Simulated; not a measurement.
# Cl2FGeO radical: Born-Oppenheimer dynamics

Aim: follow Cl2FGeO radical for 30 steps with a Langevin thermostat (1000 K) and see how far bonds stretch and how energy moves between motion and potential.

Computed with an electronic-structure code, Gaussian basis. Level: BLYP/def2-SVP.

### 1 Structure used throughout

The geometry comes from an earlier relaxation with PBE0-D4 in a triple-zeta def2 set; it is a stationary point.

SMILES `[O][Ge]([F])([Cl])[Cl]`, 5 atoms, charge 0, spin multiplicity 2.

Atoms are counted from 1 here; the program's logs count them from 0.

Bond lengths: O1–Ge2 1.774 Å, Ge2–F3 1.711 Å, Ge2–Cl4 2.103 Å, Ge2–Cl5 2.103 Å. Angles: O1–Ge2–F3 110.7°, O1–Ge2–Cl4 108.1°, O1–Ge2–Cl5 108.1°, F3–Ge2–Cl4 107.7°, F3–Ge2–Cl5 107.7°, Cl4–Ge2–Cl5 114.7°.

### 2 Dynamics

File in.yaml:

```yaml
crystal:
  periodic: [false, false, false]
  atoms:
    - {symbol: O, position_ang: [1.076296, -1.300424, 0.666423]}
    - {symbol: Ge, position_ang: [0.006550, -0.028032, 0.047925]}
    - {symbol: F, position_ang: [-0.974929, 0.598141, 1.301581]}
    - {symbol: Cl, position_ang: [-1.265266, -0.886537, -1.389943]}
    - {symbol: Cl, position_ang: [1.207250, 1.543151, -0.667385]}
basis:
  gaussian: {orbitals: def2-SVP}
magnetization: {spin_polarized: false, initial_magnetization: 1}
hamiltonian: {xc: {name: BLYP}}
md: {timestep: 0.5 fs, n_steps: 30, ensemble: nvt_langevin, temperature: 1000, initial_velocities: maxwell_boltzmann, friction: 0.01, seed: 715}
```

On the command line:

```sh
> dft run in.yaml --threads 4 --pin off --events-out ev --progress --plain --max-ram 10444MiB
```

What it wrote:

```text
Functional definition: BLYP
  name "BLYP"
  cite "Becke, Phys. Rev. A 38, 3098 (1988) doi:10.1103/PhysRevA.38.3098"
  cite "Lee, Yang & Parr, Phys. Rev. B 37, 785 (1988) doi:10.1103/PhysRevB.37.785"
  parameter beta = 0.0042
  parameter a = 0.04918
  parameter b = 0.132
  parameter c = 0.2533
  parameter d = 0.349
  exchange = b88_x(beta = beta)
  correlation = lyp_c(a = a, b = b, c = c, d = d)
1032 factors; their error is unknown
mean field evaluation 1: about -86293.2002 eV, gradient 8.6e1 eV
mean field evaluation 2: about -86043.6576 eV, gradient 2.2e2 eV
mean field evaluation 4: about -86301.7678 eV, gradient 6.7e1 eV
mean field evaluation 8: about -86310.4995 eV, gradient 8.4e0 eV
mean field evaluation 16: about -86310.8081 eV, gradient 9.9e-2 eV
mean field evaluation 32: about -86303.0610 eV, gradient 4.4e1 eV
mean field evaluation 64: about -86310.7078 eV, gradient 1.6e-3 eV
mean field evaluation 96: about -86309.7780 eV, gradient 1.2e1 eV
mean field -86310.80824627 eV, -3171.8636994832 hartree, gradient 9.9e-6 eV, S^2 0.750000; 7 other end points of the search recorded, 0 dependent functions left out
the calculation of the forces begins
reference -86310.80852135 eV, -3171.8637095923 hartree; 42, 41 occupied and 54, 55 virtual orbitals, 1032 factors
md step     0: t =     0.00 fs  T =   800.0 K  F+E_penalty+E_count = -86310.80824627 eV  E_kin = 0.517040 eV  (312 SCF iters)
these checks for a lower state are left out or cut short: starts, cluster_reference, orbital_swaps, neighbouring_geometries, increment
1032 factors; their error is unknown
mean field -86310.81469363 eV, -3171.8639364196 hartree, gradient 1.5e-6 eV, S^2 0.750000; 0 other end points of the search recorded, 0 dependent functions left out
the calculation of the forces begins
reference -86310.81496869 eV, -3171.8639465278 hartree; 42, 41 occupied and 54, 55 virtual orbitals, 1032 factors
md step     1: t =     0.50 fs  T =   732.8 K  F+E_penalty+E_count = -86310.81469363 eV  E_kin = 0.473599 eV  (59 SCF iters)
these checks for a lower state are left out or cut short: starts, cluster_reference, orbital_swaps, neighbouring_geometries, increment
1032 factors; their error is unknown
mean field evaluation 128: about -86310.8204 eV, gradient 1.9e-4 eV
mean field -86310.82036444 eV, -3171.8641448180 hartree, gradient 3.1e-6 eV, S^2 0.750000; 0 other end points of the search recorded, 0 dependent functions left out
the calculation of the forces begins
reference -86310.82063948 eV, -3171.8641549254 hartree; 42, 41 occupied and 54, 55 virtual orbitals, 1032 factors
md step     2: t =     1.00 fs  T =   705.1 K  F+E_penalty+E_count = -86310.82036444 eV  E_kin = 0.455700 eV  (58 SCF iters)
[... from here on, the SCF cycles and remarks between the steps are left out ...]
md step     3: t =     1.50 fs  T =   678.4 K  F+E_penalty+E_count = -86310.82531527 eV  E_kin = 0.438442 eV  (64 SCF iters)
md step     4: t =     2.00 fs  T =   677.1 K  F+E_penalty+E_count = -86310.82983695 eV  E_kin = 0.437623 eV  (64 SCF iters)
md step     5: t =     2.50 fs  T =   697.2 K  F+E_penalty+E_count = -86310.83411781 eV  E_kin = 0.450631 eV  (64 SCF iters)
md step     6: t =     3.00 fs  T =   707.1 K  F+E_penalty+E_count = -86310.83793064 eV  E_kin = 0.457000 eV  (63 SCF iters)
md step     7: t =     3.50 fs  T =   710.8 K  F+E_penalty+E_count = -86310.84118230 eV  E_kin = 0.459396 eV  (64 SCF iters)
md step     8: t =     4.00 fs  T =   755.0 K  F+E_penalty+E_count = -86310.84400316 eV  E_kin = 0.487969 eV  (63 SCF iters)
md step     9: t =     4.50 fs  T =   788.6 K  F+E_penalty+E_count = -86310.84606576 eV  E_kin = 0.509691 eV  (62 SCF iters)
md step    10: t =     5.00 fs  T =   840.4 K  F+E_penalty+E_count = -86310.84695851 eV  E_kin = 0.543129 eV  (63 SCF iters)
md step    11: t =     5.50 fs  T =   810.4 K  F+E_penalty+E_count = -86310.84663526 eV  E_kin = 0.523781 eV  (63 SCF iters)
md step    12: t =     6.00 fs  T =   705.3 K  F+E_penalty+E_count = -86310.84551894 eV  E_kin = 0.455833 eV  (60 SCF iters)
md step    13: t =     6.50 fs  T =   731.0 K  F+E_penalty+E_count = -86310.84402182 eV  E_kin = 0.472477 eV  (59 SCF iters)
md step    14: t =     7.00 fs  T =   702.7 K  F+E_penalty+E_count = -86310.84186936 eV  E_kin = 0.454164 eV  (62 SCF iters)
md step    15: t =     7.50 fs  T =   755.1 K  F+E_penalty+E_count = -86310.83916569 eV  E_kin = 0.488031 eV  (66 SCF iters)
md step    16: t =     8.00 fs  T =   745.4 K  F+E_penalty+E_count = -86310.83614027 eV  E_kin = 0.481731 eV  (67 SCF iters)
md step    17: t =     8.50 fs  T =   725.1 K  F+E_penalty+E_count = -86310.83292886 eV  E_kin = 0.468649 eV  (68 SCF iters)
md step    18: t =     9.00 fs  T =   775.7 K  F+E_penalty+E_count = -86310.82969824 eV  E_kin = 0.501335 eV  (67 SCF iters)
md step    19: t =     9.50 fs  T =   784.8 K  F+E_penalty+E_count = -86310.82608927 eV  E_kin = 0.507231 eV  (67 SCF iters)
md step    20: t =    10.00 fs  T =   777.2 K  F+E_penalty+E_count = -86310.82250534 eV  E_kin = 0.502282 eV  (68 SCF iters)
md step    21: t =    10.50 fs  T =   762.9 K  F+E_penalty+E_count = -86310.81890966 eV  E_kin = 0.493042 eV  (69 SCF iters)
md step    22: t =    11.00 fs  T =   775.6 K  F+E_penalty+E_count = -86310.81484201 eV  E_kin = 0.501290 eV  (72 SCF iters)
md step    23: t =    11.50 fs  T =   777.2 K  F+E_penalty+E_count = -86310.81028588 eV  E_kin = 0.502322 eV  (65 SCF iters)
md step    24: t =    12.00 fs  T =   761.0 K  F+E_penalty+E_count = -86310.80554687 eV  E_kin = 0.491858 eV  (55 SCF iters)
md step    25: t =    12.50 fs  T =   751.9 K  F+E_penalty+E_count = -86310.80048892 eV  E_kin = 0.485980 eV  (55 SCF iters)
md step    26: t =    13.00 fs  T =   784.2 K  F+E_penalty+E_count = -86310.79472016 eV  E_kin = 0.506844 eV  (55 SCF iters)
md step    27: t =    13.50 fs  T =   777.1 K  F+E_penalty+E_count = -86310.78816225 eV  E_kin = 0.502254 eV  (55 SCF iters)
md step    28: t =    14.00 fs  T =   754.6 K  F+E_penalty+E_count = -86310.78094594 eV  E_kin = 0.487698 eV  (68 SCF iters)
md step    29: t =    14.50 fs  T =   737.7 K  F+E_penalty+E_count = -86310.77319928 eV  E_kin = 0.476806 eV  (54 SCF iters)
these checks for a lower state are left out or cut short: starts, cluster_reference, orbital_swaps, neighbouring_geometries, increment
1032 factors; their error is unknown
mean field -86310.76415861 eV, -3171.8620792916 hartree, gradient 2.9e-6 eV, S^2 0.750000; 0 other end points of the search recorded, 0 dependent functions left out
the calculation of the forces begins
reference -86310.76443786 eV, -3171.8620895539 hartree; 42, 41 occupied and 54, 55 virtual orbitals, 1032 factors
1032 factors; their error is unknown
mean field evaluation 512: about -86293.2254 eV, gradient 8.6e1 eV
mean field evaluation 544: about -86309.9866 eV, gradient 4.0e0 eV
mean field evaluation 576: about -86299.3534 eV, gradient 4.4e1 eV
mean field -86310.76415861 eV, -3171.8620792916 hartree, gradient 2.9e-6 eV, S^2 0.750000; 9 other end points of the search recorded, 0 dependent functions left out
the calculation of the forces begins
reference -86310.76443786 eV, -3171.8620895539 hartree; 42, 41 occupied and 54, 55 virtual orbitals, 1032 factors
md step    30: t =    15.00 fs  T =   722.2 K  F+E_penalty+E_count = -86310.76415861 eV  E_kin = 0.466782 eV  (326 SCF iters)
Total energy: -86310.76443786 eV, -3171.8620895539 hartree
Atom 0 at     1.180733    -1.316399     0.597684 Å, force    -0.425593     0.353344     0.012566 eV/Å
Atom 1 at     0.028232    -0.035242     0.069765 Å, force    -1.541992    -0.224761     0.354794 eV/Å
Atom 2 at    -1.126511     0.710594     1.251107 Å, force     1.086884    -0.741463    -0.778793 eV/Å
Atom 3 at    -1.356557    -0.978012    -1.422876 Å, force     0.655295     0.350118     0.572598 eV/Å
Atom 4 at     1.254496     1.573894    -0.630999 Å, force     0.225406     0.262762    -0.161166 eV/Å
Dipole moment:     0.087781     0.076874    -0.169001 e Å
```

Run time: 75 s. Hardware: 4 threads of Arm Neoverse V2, shared host; peak memory 0.39 GiB.

### 3 The trajectory

One row in 2; energies are counted from the first frame:

| time (fs) | T (K) | potential (meV) | Ge2–Cl4 (Å) |
| --- | --- | --- | --- |
| 0.0 | 800 | 0.0 | 2.103 |
| 1.0 | 705 | -12.1 | 2.109 |
| 2.0 | 677 | -21.6 | 2.116 |
| 3.0 | 707 | -29.7 | 2.122 |
| 4.0 | 755 | -35.8 | 2.129 |
| 5.0 | 840 | -38.7 | 2.139 |
| 6.0 | 705 | -37.3 | 2.149 |
| 7.0 | 703 | -33.6 | 2.158 |
| 8.0 | 745 | -27.9 | 2.168 |
| 9.0 | 776 | -21.5 | 2.178 |
| 10.0 | 777 | -14.3 | 2.190 |
| 11.0 | 776 | -6.6 | 2.201 |
| 12.0 | 761 | 2.7 | 2.212 |
| 13.0 | 784 | 13.5 | 2.223 |
| 14.0 | 755 | 27.3 | 2.234 |
| 15.0 | 722 | 44.1 | 2.244 |

Positions (Å) and forces (eV/Å) at 15.0 fs:

```xyz
5

O     1.181   -1.316    0.598   -0.426    0.353    0.013
Ge    0.028   -0.035    0.070   -1.542   -0.225    0.355
F    -1.127    0.711    1.251    1.087   -0.741   -0.779
Cl   -1.357   -0.978   -1.423    0.655    0.350    0.573
Cl    1.254    1.574   -0.631    0.225    0.263   -0.161
```

### 4 Results

| quantity | value |
| --- | --- |
| length | 30 steps of 0.5 fs |
| temperature, first and last frame | 800, 722 K |
| temperature, second half | mean 760 K, from 722 to 785 K |
| swing of the potential | 83 meV |
| range of Ge2–Cl4 | 2.103 to 2.244 Å |

In words: From 800 K at the start the temperature swings between 677 and 840 K: with 5 atoms it has no steady value yet; energy flows between kinetic and potential parts, and any thermostat adds or takes heat. The first value differs from the one set because the log counts other degrees of freedom than the draw of velocities did. Ge2–Cl4 swings most, by 0.14 Å; no bond breaks. A run of 15 fs gives no averages.
